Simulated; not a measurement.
# GeNH3 (singlet): correlated methods under varied settings at distance Ge1–H4 = 1.529 Å, part 2 of 2

Gaussian basis; the settings change from run to run. The steps go on from the part before.

## Step 7: CCSD(T) on RHF/STO-3G

Input file in.yaml:

```yaml
crystal:
  periodic: [false, false, false]
  atoms:
    - {symbol: Ge, position_ang: [0.000000, 0.013551, 0.270262]}
    - {symbol: N, position_ang: [0.000000, -0.128473, -1.427255]}
    - {symbol: H, position_ang: [0.000000, 1.292635, 1.132552]}
    - {symbol: H, position_ang: [0.000000, -1.274515, 1.094008]}
    - {symbol: H, position_ang: [0.000000, 0.790573, -1.870085]}
basis:
  gaussian: {orbitals: STO-3G}
magnetization: {spin_polarized: false}
correlation: {method: ccsd_t, electrons: valence}
output: {forces: true}
```

Launch:

```bash
> dft run in.yaml --threads 1 --pin off --events-out ev --progress --plain --max-ram 2393MiB
```

The log of the run:

```text
Functional definition: HF
  name "HF"
  cite "Fock, Z. Phys. 61, 126 (1930) doi:10.1007/BF01340294"
  parent pbe
  exchange = exact_x
  correlation = 0
287 factors; integrals over basis functions are off by at most 4.4e-5 eV
mean field evaluation 1: about -57335.1881 eV, gradient 2.7e1 eV
mean field evaluation 2: about -57335.2190 eV, gradient 2.7e1 eV
mean field evaluation 4: about -57338.2685 eV, gradient 2.0e0 eV
mean field evaluation 8: about -57338.3094 eV, gradient 3.9e-2 eV
mean field evaluation 16: about -57338.2626 eV, gradient 8.2e-1 eV
mean field evaluation 32: about -57326.4766 eV, gradient 3.3e1 eV
mean field -57338.30943940 eV, -2107.1440065959 hartree, gradient 1.2e-6 eV, S^2 0.000000; 1 other end points of the search recorded, 0 dependent functions left out; unrestricted orbitals would lower it
10 core orbitals not correlated: weight in the atoms' cores, before any rotation towards them, 1.000 or more for the frozen orbitals, at most 0.000 for the correlated occupied ones
reference -57338.30943940 eV, -2107.1440065959 hartree; 11, 11 occupied and 5, 5 virtual orbitals, 287 factors
second order -3.48493790 eV of doubles, -0.00000000 eV of singles
cycle   1  -3.81746864 eV  change   -3.3e-1 eV  update   1.0e-1
cycle   2  -4.10578763 eV  change   -2.9e-1 eV  update   4.0e-2
cycle   3  -4.24299473 eV  change   -1.4e-1 eV  update   2.1e-2
cycle   4  -4.25891998 eV  change   -1.6e-2 eV  update   6.5e-3
cycle   5  -4.26085545 eV  change   -1.9e-3 eV  update   2.1e-3
cycle   6  -4.26027101 eV  change    5.8e-4 eV  update   5.2e-4
cycle   7  -4.26028763 eV  change   -1.7e-5 eV  update   2.0e-4
cycle   8  -4.26044463 eV  change   -1.6e-4 eV  update   6.8e-5
cycle   9  -4.26044628 eV  change   -1.7e-6 eV  update   1.9e-5
cycle  10  -4.26043306 eV  change    1.3e-5 eV  update   6.8e-6
cycle  11  -4.26042923 eV  change    3.8e-6 eV  update   2.6e-6
perturbative correction -0.08414832 eV, -0.0030923936 hartree
the calculation of the forces begins
Total energy: -57342.65401694 eV, -2107.3036668757 hartree
Atom 0 at     0.000000     0.013551     0.270262 Å, force    -0.000000     0.085196    -0.229296 eV/Å
Atom 1 at     0.000000    -0.128473    -1.427255 Å, force     0.000000    -2.675171     2.863734 eV/Å
Atom 2 at     0.000000     1.292635     1.132552 Å, force    -0.000000    -1.194913    -0.764024 eV/Å
Atom 3 at     0.000000    -1.274515     1.094008 Å, force    -0.000000     1.163768    -0.821592 eV/Å
Atom 4 at     0.000000     0.790573    -1.870085 Å, force     0.000000     2.621120    -1.048822 eV/Å
Dipole moment:     0.000000     0.276715     0.258788 e Å
```

It took 0.42 s on 1 thread of Arm Neoverse V2, shared host.

From the report: correlation -4.3446 eV; T1 0.014; largest double amplitude 0.27.

## Step 8: CCSDT on RHF/6-31G

Edit in.yaml of step 7 so:

```diff
@@ -9,5 +9,5 @@
 basis:
-  gaussian: {orbitals: STO-3G}
+  gaussian: {orbitals: 6-31G}
 magnetization: {spin_polarized: false}
-correlation: {method: ccsd_t, electrons: valence}
-output: {forces: true}
+hamiltonian: {pseudopotentials: {relativity: scalar}}
+correlation: {method: ccsdt, electrons: valence}
```

Launched as before.

The log of the run:

```text
Functional definition: HF
  name "HF"
  cite "Fock, Z. Phys. 61, 126 (1930) doi:10.1007/BF01340294"
  parent pbe
  exchange = exact_x
  correlation = 0
846 factors; integrals over basis functions are off by at most 6.5e-8 eV
mean field evaluation 1: about -58459.6731 eV, gradient 3.9e1 eV
mean field evaluation 2: about -58459.7194 eV, gradient 3.9e1 eV
mean field evaluation 4: about -58463.6223 eV, gradient 2.4e0 eV
mean field evaluation 8: about -58463.6659 eV, gradient 2.3e-1 eV
mean field evaluation 16: about -58459.6752 eV, gradient 3.9e1 eV
mean field -58463.66691631 eV, -2148.5001310776 hartree, gradient 2.6e-6 eV, S^2 0.000000; 0 other end points of the search recorded, 0 dependent functions left out; unrestricted orbitals would lower it
10 core orbitals not correlated: weight in the atoms' cores, before any rotation towards them, 1.000 or more for the frozen orbitals, at most 0.000 for the correlated occupied ones
reference -58463.66691631 eV, -2148.5001310776 hartree; 11, 11 occupied and 23, 23 virtual orbitals, 846 factors
second order -9.56099298 eV of doubles, -0.00000000 eV of singles
cycle   1  -9.05107795 eV  change    5.1e-1 eV  update   1.3e-1
cycle   2  -9.53899609 eV  change   -4.9e-1 eV  update   6.7e-2
cycle   3  -9.84951346 eV  change   -3.1e-1 eV  update   3.1e-2
cycle   4  -9.83191668 eV  change    1.8e-2 eV  update   1.1e-2
cycle   5  -9.82643603 eV  change    5.5e-3 eV  update   4.9e-3
cycle   6  -9.83114484 eV  change   -4.7e-3 eV  update   2.4e-3
cycle   7  -9.83152106 eV  change   -3.8e-4 eV  update   8.2e-4
cycle   8  -9.83106122 eV  change    4.6e-4 eV  update   3.3e-4
cycle   9  -9.83108024 eV  change   -1.9e-5 eV  update   1.6e-4
cycle  10  -9.83112472 eV  change   -4.4e-5 eV  update   5.9e-5
cycle  11  -9.83104992 eV  change    7.5e-5 eV  update   3.1e-5
cycle  12  -9.83109298 eV  change   -4.3e-5 eV  update   1.3e-5
cycle  13  -9.83106267 eV  change    3.0e-5 eV  update   6.8e-6
cycle  14  -9.83106632 eV  change   -3.6e-6 eV  update   2.2e-6
cycle  15  -9.83106668 eV  change   -3.6e-7 eV  update   1.1e-6
Total energy: -58473.49798299 eV, -2148.8614161143 hartree
Relativity: scalar
```

It took 7 s on 1 thread of Arm Neoverse V2, shared host.

From the report: correlation -9.8311 eV; T1 0.017; largest double amplitude 0.18.

## Step 9: CASSCF(4,6)/cc-pVDZ

Edit in.yaml of step 8 so:

```diff
@@ -9,5 +9,3 @@
 basis:
-  gaussian: {orbitals: 6-31G}
-magnetization: {spin_polarized: false}
-hamiltonian: {pseudopotentials: {relativity: scalar}}
-correlation: {method: ccsdt, electrons: valence}
+  gaussian: {orbitals: cc-pVDZ}
+correlation: {active_space: {window: {electrons: 4, orbitals: 6}}}
```

The command is unchanged.

The log of the run:

```text
Functional definition: HF
  name "HF"
  cite "Fock, Z. Phys. 61, 126 (1930) doi:10.1007/BF01340294"
  parent pbe
  exchange = exact_x
  correlation = 0
593 factors; integrals over basis functions are off by at most 1.1e-3 eV
mean field evaluation 1: about -57995.9828 eV, gradient 3.9e1 eV
mean field evaluation 2: about -57995.9852 eV, gradient 3.9e1 eV
mean field evaluation 4: about -57999.7839 eV, gradient 2.6e0 eV
mean field evaluation 8: about -57999.8323 eV, gradient 1.4e-1 eV
mean field -57999.83263030 eV, -2131.4545354651 hartree, gradient 9.7e-7 eV, S^2 0.000000; 0 other end points of the search recorded, 0 dependent functions left out
reference -57999.83263030 eV, -2131.4545354651 hartree; 21, 21 occupied and 35, 35 virtual orbitals, 593 factors
state -58001.91859987 eV, -2131.5311934327 hartree
Total energy: -58001.91859987 eV, -2131.5311934327 hartree
```

Run time: 3 s. Hardware: 1 thread of Arm Neoverse V2, shared host.

From the report: 225 determinants; active occupations 1.96, 1.91, 0.09, 0.04, 0.00, 0.00.

## Step 10: CCSDT(Q)/B/6-31G

Edit in.yaml of step 9 so:

```diff
@@ -9,3 +9,7 @@
 basis:
-  gaussian: {orbitals: cc-pVDZ}
-correlation: {active_space: {window: {electrons: 4, orbitals: 6}}}
+  gaussian: {orbitals: 6-31G}
+magnetization: {spin_polarized: true, initial_magnetization: 0}
+hamiltonian: {xc: {name: B3LYP}}
+correlation: {method: ccsdt_q_b, electrons: outside_noble_gas, diis_vectors: 12}
+scf: {lower_state_search: light}
+output: {forces: true}
```

The command is unchanged.

The log of the run:

```text
Functional definition: B3LYP
  name "B3LYP"
  cite "Stephens, Devlin, Chabalowski & Frisch, J. Phys. Chem. 98, 11623 (1994) doi:10.1021/j100096a001"
  cite "Becke, Phys. Rev. A 38, 3098 (1988) doi:10.1103/PhysRevA.38.3098"
  cite "Lee, Yang & Parr, Phys. Rev. B 37, 785 (1988) doi:10.1103/PhysRevB.37.785"
  cite "Vosko, Wilk & Nusair, Can. J. Phys. 58, 1200 (1980) doi:10.1139/p80-159"
  parameter a0 = 0.2
  parameter ax = 0.72
  parameter ac = 0.81
  exchange = (1 - a0 - ax)*slater_x + ax*b88_x + a0*exact_x
  correlation = (1 - ac)*vwn_rpa_c + ac*lyp_c
846 factors; integrals over basis functions are off by at most 6.5e-8 eV
mean field evaluation 1: about -58035.5245 eV, gradient 4.8e1 eV
mean field evaluation 2: about -58035.5792 eV, gradient 4.8e1 eV
mean field evaluation 4: about -58044.6377 eV, gradient 1.4e1 eV
mean field evaluation 8: about -58046.2984 eV, gradient 2.0e-1 eV
mean field evaluation 16: about -58046.3042 eV, gradient 1.1e-5 eV
mean field evaluation 32: about -58006.5476 eV, gradient 2.9e1 eV
mean field -58046.30417432 eV, -2133.1623332082 hartree, gradient 4.3e-6 eV, S^2 0.000000; 3 other end points of the search recorded, 0 dependent functions left out
15 core orbitals not correlated: weight in the atoms' cores, before any rotation towards them, 0.991 or more for the frozen orbitals, at most 0.006 for the correlated occupied ones
reference -57989.71652921 eV, -2131.0827756067 hartree; 6, 6 occupied and 23, 23 virtual orbitals, 846 factors
second order -5.64773397 eV of doubles, -0.32674091 eV of singles
cycle   1  -5.45818161 eV  change    5.0e-1 eV  update   1.3e-1
cycle   2  -5.90365311 eV  change   -4.5e-1 eV  update   8.2e-2
cycle   3  -6.13521160 eV  change   -2.3e-1 eV  update   2.6e-2
cycle   4  -6.17634614 eV  change   -4.1e-2 eV  update   1.1e-2
cycle   5  -6.17144736 eV  change    4.9e-3 eV  update   5.1e-3
cycle   6  -6.17130445 eV  change    1.4e-4 eV  update   2.4e-3
cycle   7  -6.17148434 eV  change   -1.8e-4 eV  update   8.1e-4
cycle   8  -6.17183389 eV  change   -3.5e-4 eV  update   3.3e-4
cycle   9  -6.17177845 eV  change    5.5e-5 eV  update   1.5e-4
cycle  10  -6.17167298 eV  change    1.1e-4 eV  update   6.4e-5
cycle  11  -6.17168224 eV  change   -9.3e-6 eV  update   2.8e-5
cycle  12  -6.17169789 eV  change   -1.6e-5 eV  update   1.3e-5
cycle  13  -6.17169719 eV  change    7.0e-7 eV  update   4.6e-6
cycle  14  -6.17169471 eV  change    2.5e-6 eV  update   2.0e-6
cycle  15  -6.17169482 eV  change   -1.1e-7 eV  update   8.0e-7
cycle  16  -6.17169532 eV  change   -5.1e-7 eV  update   2.9e-7
perturbative correction -0.03546481 eV, -0.0013033078 hartree
the calculation of the forces begins
Total energy: -57995.92368934 eV, -2131.3108845343 hartree
Atom 0 at     0.000000     0.013551     0.270262 Å, force    -0.000000    -0.272487     1.998496 eV/Å
Atom 1 at     0.000000    -0.128473    -1.427255 Å, force    -0.000000    -0.196345    -1.435218 eV/Å
Atom 2 at     0.000000     1.292635     1.132552 Å, force     0.000000     0.388995     0.245550 eV/Å
Atom 3 at     0.000000    -1.274515     1.094008 Å, force     0.000000    -0.301152     0.137637 eV/Å
Atom 4 at     0.000000     0.790573    -1.870085 Å, force    -0.000000     0.380988    -0.946465 eV/Å
Dipole moment:     0.000000     0.394131     0.407056 e Å
```

Run time: 94 s. Hardware: 1 thread of Arm Neoverse V2, shared host; peak memory 1.4 GiB.

From the report: ⟨S²⟩ of the determinant 0.000 (pure singlet: 0.00); correlation -6.2072 eV; T1 0.014; largest double amplitude 0.18. The orbitals are Kohn-Sham ones, so correlation energy and T1 don't compare with those on Hartree-Fock orbitals.

## Step 11: The runs in one table

 † marks a result that the program doubts.

```csv
level,correlated,functions,energy (eV),time
"NEVPT2(4,2)/cc-pVDZ †",outside noble gas,56,-58007.0371,2.9 s
"CASSCF(2,3)/cc-pVDZ (lowest root of an average)",,56,-58000.3670,3.8 s
BCCD/STO-3G (on PBE0 orbitals) †,valence,26,-57342.5119,1.8 s
BCCD on UHF/6-31G,outside noble gas,44,-57995.7699,2.7 s
CCSDT/STO-3G (on r2SCAN orbitals) †,outside noble gas,26,-57341.5630,6 s
CCSD(T) on RHF/STO-3G,valence,26,-57342.6540,0.42 s
CCSDT on RHF/6-31G (relativity set),valence,44,-58473.4980,7 s
"CASSCF(4,6)/cc-pVDZ",,56,-58001.9186,3 s
CCSDT(Q)/B/6-31G (on B3LYP orbitals),outside noble gas,44,-57995.9237,94 s
```

## Step 12: What came out

This closing draws on all 2 parts.

```
quantity                                       value
    runs                                           9
quickest               CCSD(T) on RHF/STO-3G, 0.42 s
 slowest  CCSDT(Q)/B/6-31G (on B3LYP orbitals), 94 s
```

**Reading.** Total energies in different bases, with other cores or another treatment of relativity can't be set against each other. CCSDT(Q)/B/6-31G (on B3LYP orbitals) took 224 times as long as CCSD(T) on RHF/STO-3G; the jobs differ in more than the method.
